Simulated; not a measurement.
# CdTe: a line through an energy map

Aim: follow the energy of CdTe (Cmc2_1, No. 36; 4 atoms in the cell) along one coordinate, equal normal strain along x and y, with the other held at amplitude of mode 4 (28 cm⁻¹) = −0.347 Å.

Program: an electronic-structure code. Level of theory: DFT PBE, scalar-relativistic, plane waves, PAW. These are calculated values, not measurements.

3 further runs of the same task are left out: 3 set aside as unsound or not needed. Runs told in other sessions of the task aren't counted.

**1. The system as given**

It takes space group Cmc2_1 (No. 36, orthorhombic). The conventional cell has a = 4.677 Å, b = 8.094 Å, c = 7.667 Å, α = 90.00°, β = 90.00°, γ = 90.00°. Around Cd (site symmetry m) lie 4 Te at 2.86 to 2.87 Å. Te (site symmetry m) is surrounded by 4 Cd at 2.86 to 2.87 Å.

Structure file:

```cif
data_structure
_symmetry_space_group_name_H-M 'Cmc2_1'
_symmetry_Int_Tables_number 36
_cell_length_a 4.6769
_cell_length_b 8.0939
_cell_length_c 7.6672
_cell_angle_alpha 90.000
_cell_angle_beta 90.000
_cell_angle_gamma 90.000
_cell_volume 290.24
loop_
_atom_site_label
_atom_site_type_symbol
_atom_site_symmetry_multiplicity
_atom_site_Wyckoff_symbol
_atom_site_fract_x
_atom_site_fract_y
_atom_site_fract_z
_atom_site_occupancy
Cd1 Cd 4 a 0.50000 0.33371 0.99976 1
Te1 Te 4 a 0.50000 0.66710 0.12524 1
```

It goes back to an entry of the Materials Project, which need not be the stable form.

This cell was relaxed beforehand with the same method: volume 36.28 Å³/atom, gap on the mesh 0.61 eV.

**2. Plan of the line**

The energy is mapped over a normal mode and a strain (zone-centre modes of the cell shown).

First coordinate, amplitude of mode 4 (28 cm⁻¹), largest displacement in the unstrained cell: 5 values from −0.695 Å. Second coordinate, equal normal strain along x and y: 5 values from −4 to 4 %.

Nothing else is relaxed (the pattern is fixed in fractional coordinates). Energies count from the relaxed high-symmetry cell. Points are written as (first, second).

The modes come from a phonon run on the reference cell, made beforehand.

The patterns, per unit of each coordinate (Å):

```tsv
atom	x1	y1	z1
Cd1	1.000	0.000	0.000
Cd2	-1.000	0.000	0.000
Te3	0.873	0.000	0.000
Te4	-0.873	0.000	0.000
```

**3. Grid point (−0.347 Å, −4 %)**

Input file input.yaml:

```yaml
crystal:
  lattice:
    - [2.2449249238, -3.8850881835, 0.0]
    - [2.2449249238, 3.8850881835, 0.0]
    - [0.0, 0.0, 7.6672305159]
  atoms:
    - { symbol: Cd, position: [0.7594050504, 0.0919930982, 0.0002364396] }
    - { symbol: Cd, position: [0.2405949496, 0.9080069018, 0.5002364396] }
    - { symbol: Te, position: [0.1022622099, 0.7680576957, 0.8747635604] }
    - { symbol: Te, position: [0.8977377901, 0.2319423043, 0.3747635604] }
basis:
  ecutwfc: 420
kpoints:
  mp_grid: { grid: [8, 8, 4] }
hamiltonian:
  xc: pbe
  pseudopotentials: { kind: paw, paw: { folder: soft_1 } }
scf:
  occupations: { method: gaussian, width: 0.05 }
output:
  forces: true
  stress: true
  eigenvalues: true
```

On the command line:

```console
> dft run input.yaml --threads 2 --pin off --max-ram 4096MiB --backend cpu --events-out ev --progress --plain --runs-dir out
```

Log (excerpt; [...] marks lines left out):

```text
Warning: RAYON_NUM_THREADS=2 ignored (pool sized by the plan → 2); use --threads N
[...]
Pseudopotentials: kind: paw
Pseudopotential: Cd, paw, valence charge 20, recommended cutoff 420 eV (normal), <dir>
Pseudopotential: Te, paw, valence charge 16, recommended cutoff 420 eV (normal), <dir>
Functional definition: PBE
[...]
Crystal: 4 atoms, lattice volume = 133.743 Å³
Basis set: ecut = 420 eV, 2623 PW (Γ), exchange–correlation on 60×60×108 points (8 copies of the dense FFT grid, shifted against one another)
Bands: 44, of which v1, the nominal top of the filled ones, is band 36 counted from 1 (35 counted from 0)
Symmetry: 2 space group operations
Space group: P21 (ITA 4), of the structure as read, at distance tolerance 5.1e-5 Å
k-points: 102 of 256 (time reversal used)
[...]
SCF iter   1: F=—  HF=-30470.816486 eV  |F-HF|=—  |Δ(HF+E_count)|=         —  Δρ=2.12e-2  dr2=4.19e-1  ethr=3.10e-3  ⟨swp⟩=9.3  Hψ=19961  notcnv=0  defer=25
[...]
SCF iter   8: F=-30470.768539 eV  HF=-30470.768539 eV  |F-HF|=9.82e-8  |Δ(HF+E_count)|=   2.40e-6  Δρ=4.14e-6  dr2=3.17e-8  ethr=1.39e-10  ⟨swp⟩=12.6  Hψ=21567  notcnv=0
[...]
SCF converged after 8 iterations
Free energy (F): -30470.768539 eV
[...]
E sigma→0 (E₀):  -30470.768539 eV
Fermi energy:    8.169336 eV
[...]
--- Forces (eV/Å), atoms counted from 1 ---
  atom   1  Cd     0.22387240    -0.03230948     0.44172302
  atom   2  Cd    -0.22387240     0.03230948     0.44172302
  atom   3  Te     0.04070327     0.02219298    -0.44170447
  atom   4  Te    -0.04070327    -0.02219298    -0.44170447
[...]
--- Stress (GPa, compression-positive) ---
        4.458582       0.014024       0.000000
        0.014024       4.725523       0.000000
        0.000000       0.000000       0.480183
  P = ⅓ Tr σ = 3.2214 GPa (32.214 kbar)
--- Band table (eV; the first three rows and the last of 102) ---
[...]
```

Wall time 52 s (2 threads of Arm Neoverse N1, shared host); peak memory 0.63 GiB.

On the map this point reads 0.230 eV.

**4. Changed: starting moments, occupations.method fermi_dirac, occupations.width 0.01, spin_polarized true, ecutwfc left out**

Input file input.yaml:

```yaml
crystal:
  lattice:
    - [2.2449249238, -3.8850881835, 0.0]
    - [2.2449249238, 3.8850881835, 0.0]
    - [0.0, 0.0, 7.6672305159]
  atoms:
    - { symbol: Cd, position: [0.7594050504, 0.0919930982, 0.0002364396], spin: 0.2 }
    - { symbol: Cd, position: [0.2405949496, 0.9080069018, 0.5002364396], spin: 0.2 }
    - { symbol: Te, position: [0.1022622099, 0.7680576957, 0.8747635604], spin: 0.2 }
    - { symbol: Te, position: [0.8977377901, 0.2319423043, 0.3747635604], spin: 0.2 }
kpoints:
  mp_grid: { grid: [8, 8, 4] }
hamiltonian:
  xc: pbe
  pseudopotentials: { kind: paw, paw: { folder: soft_1 } }
scf:
  occupations: { method: fermi_dirac, width: 0.01 }
output:
  forces: true
  eigenvalues: true
  stress: true
magnetization:
  spin_polarized: true
```

On the command line:

```console
> dft run input.yaml --threads 2 --pin off --max-ram 4096MiB --backend cpu --events-out ev --progress --plain --runs-dir out
```

Log (excerpt; [...] marks lines left out):

```text
Warning: RAYON_NUM_THREADS=2 ignored (pool sized by the plan → 2); use --threads N
[...]
[... 4 set-up lines as earlier in the session ...]
[...]
Crystal: 4 atoms, lattice volume = 133.743 Å³
Basis set: ecut = 420 eV, 2623 PW (Γ), exchange–correlation on 60×60×108 points (8 copies of the dense FFT grid, shifted against one another)
Bands: 44, of which v1, the nominal top of the filled ones, is band 36 counted from 1 (35 counted from 0)
[... 2 set-up lines as earlier in the session ...]
Magnetic group: BNS 4.7 (UNI 14), of the structure as read, at distance tolerance 5.1e-5 Å
k-points: 102 of 256 (time reversal used)
[...]
Starting moments: Σ|m| = 0.8 μB on 4 of 4 sites
[...]
WARN: the starting moments were not kept: the SCF closed with an absolute magnetisation of 1.6e-5 μB, where they sum to 0.8 μB in size (4 sites). That is at most 0.1 of that sum. Measured as dr2_m measures the in/out step, that magnetisation stands 9.0e-12 eV from none, at or under the [...]
SCF converged after 12 iterations
Magnetization: 0.0000 μB (36.0000 up, 36.0000 down)
Absolute magnetization: 0.0000 μB (∫|ρ↑−ρ↓|, with the PAW one-centre terms)
Spin contamination: 0.0000 ħ² per cell (⟨S²⟩ above its minimum at these occupations)
Per-site moments (μB) at R_I (Å): [(8.119155736001203e-7, 1.1260651678103206), (8.119155735895553e-7, 1.1260651678103206), (-2.2422551213130124e-6, 1.1260651678103206), (-2.242255121383612e-6, 1.1260651678103206)]
Free energy (F): -30470.768539 eV
[...]
E sigma→0 (E₀):  -30470.768539 eV
Fermi energy:    8.169333 eV
[...]
--- Forces (eV/Å), atoms counted from 1 ---
  atom   1  Cd     0.22386695    -0.03230974     0.44170527
  atom   2  Cd    -0.22386695     0.03230974     0.44170527
  atom   3  Te     0.04068956     0.02219316    -0.44171376
  atom   4  Te    -0.04068956    -0.02219316    -0.44171376
[...]
--- Stress (GPa, compression-positive) ---
        4.458567       0.014028       0.000000
        0.014028       4.725494       0.000000
        0.000000       0.000000       0.480177
  P = ⅓ Tr σ = 3.2214 GPa (32.214 kbar)
--- Band table (eV; the first three rows and the last of 204) ---
[...]
```

Wall time 2.5 min (2 threads of Arm Neoverse N1, shared host); peak memory 0.92 GiB.

```tsv
run	ending	energy change	pressure (GPa)	gap (eV)	force (eV/Å)	cycles	time
step 3	converged	0	3.2	0.76	0.50	8	52 s
variant	converged	0.0 meV/atom (σ→0)	3.2	0.76	0.50	12	2.5 min
```

With the changed spin polarisation and smearing the energy stays within 0.5 meV/atom: no moment survives, so both runs end on the same non-magnetic state.

**5. Grid point (−0.347 Å, −2 %)**

Changes to input.yaml since step 3:

```diff
@@ -2,4 +2,4 @@
   lattice:
-    - [2.2449249238, -3.8850881835, 0.0]
-    - [2.2449249238, 3.8850881835, 0.0]
+    - [2.2916941931, -3.9660275206, 0.0]
+    - [2.2916941931, 3.9660275206, 0.0]
     - [0.0, 0.0, 7.6672305159]
```

On the command line:

```console
> dft run input.yaml --threads 2 --pin off --max-ram 4096MiB --backend cpu --events-out ev --progress --plain --runs-dir out
```

Log (excerpt; [...] marks lines left out):

```text
Warning: RAYON_NUM_THREADS=2 ignored (pool sized by the plan → 2); use --threads N
[...]
[... 4 set-up lines as earlier in the session ...]
[...]
Crystal: 4 atoms, lattice volume = 139.374 Å³
Basis set: ecut = 420 eV, 2719 PW (Γ), exchange–correlation on 64×64×108 points (8 copies of the dense FFT grid, shifted against one another)
Bands: 44, of which v1, the nominal top of the filled ones, is band 36 counted from 1 (35 counted from 0)
[... 1 set-up line as earlier in the session ...]
Space group: P21 (ITA 4), of the structure as read, at distance tolerance 5.2e-5 Å
k-points: 102 of 256 (time reversal used)
[...]
SCF iter   1: F=—  HF=-30470.937328 eV  |F-HF|=—  |Δ(HF+E_count)|=         —  Δρ=2.12e-2  dr2=4.34e-1  ethr=3.10e-3  ⟨swp⟩=9.2  Hψ=19883  notcnv=0  defer=24
[...]
SCF iter   8: F=-30470.881351 eV  HF=-30470.881351 eV  |F-HF|=1.01e-7  |Δ(HF+E_count)|=   2.41e-6  Δρ=3.97e-6  dr2=3.11e-8  ethr=1.39e-10  ⟨swp⟩=12.8  Hψ=21647  notcnv=0
[...]
SCF converged after 8 iterations
Free energy (F): -30470.881351 eV
[...]
E sigma→0 (E₀):  -30470.881351 eV
Fermi energy:    7.517784 eV
[...]
--- Forces (eV/Å), atoms counted from 1 ---
  atom   1  Cd     0.18682769    -0.03200911     0.26779813
  atom   2  Cd    -0.18682769     0.03200911     0.26779813
  atom   3  Te     0.09253446     0.02104000    -0.26778131
  atom   4  Te    -0.09253446    -0.02104000    -0.26778131
[...]
--- Stress (GPa, compression-positive) ---
        1.808419       0.208197       0.000000
        0.208197       2.074500       0.000000
        0.000000       0.000000      -0.280962
  P = ⅓ Tr σ = 1.2007 GPa (12.007 kbar)
--- Band table (eV; the first three rows and the last of 102) ---
[...]
```

It took 56 s on 2 threads of Arm Neoverse N1, shared host; peak memory 0.65 GiB.

Energy on the map's scale: 0.117 eV.

**6. Point (−0.347 Å, 0 %)**

Changes to input.yaml since step 5:

```diff
@@ -2,4 +2,4 @@
   lattice:
-    - [2.2916941931, -3.9660275206, 0.0]
-    - [2.2916941931, 3.9660275206, 0.0]
+    - [2.3384634623, -4.0469668578, 0.0]
+    - [2.3384634623, 4.0469668578, 0.0]
     - [0.0, 0.0, 7.6672305159]
```

On the command line:

```console
> dft run input.yaml --threads 2 --pin off --max-ram 4096MiB --backend cpu --events-out ev --progress --plain --runs-dir out
```

Log (excerpt; [...] marks lines left out):

```text
Warning: RAYON_NUM_THREADS=2 ignored (pool sized by the plan → 2); use --threads N
[...]
[... 4 set-up lines as earlier in the session ...]
[...]
Crystal: 4 atoms, lattice volume = 145.120 Å³
Basis set: ecut = 420 eV, 2815 PW (Γ), exchange–correlation on 64×64×108 points (8 copies of the dense FFT grid, shifted against one another)
Bands: 44, of which v1, the nominal top of the filled ones, is band 36 counted from 1 (35 counted from 0)
[... 1 set-up line as earlier in the session ...]
Space group: P21 (ITA 4), of the structure as read, at distance tolerance 5.3e-5 Å
k-points: 102 of 256 (time reversal used)
[...]
SCF iter   1: F=—  HF=-30470.976150 eV  |F-HF|=—  |Δ(HF+E_count)|=         —  Δρ=2.11e-2  dr2=4.51e-1  ethr=3.10e-3  ⟨swp⟩=9.1  Hψ=19760  notcnv=0  defer=33
[...]
SCF iter   8: F=-30470.912086 eV  HF=-30470.912086 eV  |F-HF|=1.03e-7  |Δ(HF+E_count)|=   2.52e-6  Δρ=3.79e-6  dr2=3.06e-8  ethr=1.39e-10  ⟨swp⟩=13.0  Hψ=21596  notcnv=0
[...]
SCF converged after 8 iterations
Free energy (F): -30470.912086 eV
[...]
E sigma→0 (E₀):  -30470.912086 eV
Fermi energy:    6.907454 eV
[...]
--- Forces (eV/Å), atoms counted from 1 ---
  atom   1  Cd     0.15518069    -0.03171443     0.14277468
  atom   2  Cd    -0.15518069     0.03171443     0.14277468
  atom   3  Te     0.14016077     0.01969366    -0.14276514
  atom   4  Te    -0.14016077    -0.01969366    -0.14276514
[...]
--- Stress (GPa, compression-positive) ---
       -0.267925       0.372266       0.000000
        0.372266      -0.001799      -0.000000
        0.000000      -0.000000      -0.900684
  P = ⅓ Tr σ = -0.3901 GPa (-3.901 kbar)
--- Band table (eV; the first three rows and the last of 102) ---
[...]
```

It took 56 s on 2 threads of Arm Neoverse N1, shared host; peak memory 0.66 GiB.

Energy on the map's scale: 0.087 eV.

[end of part 1 of 2]
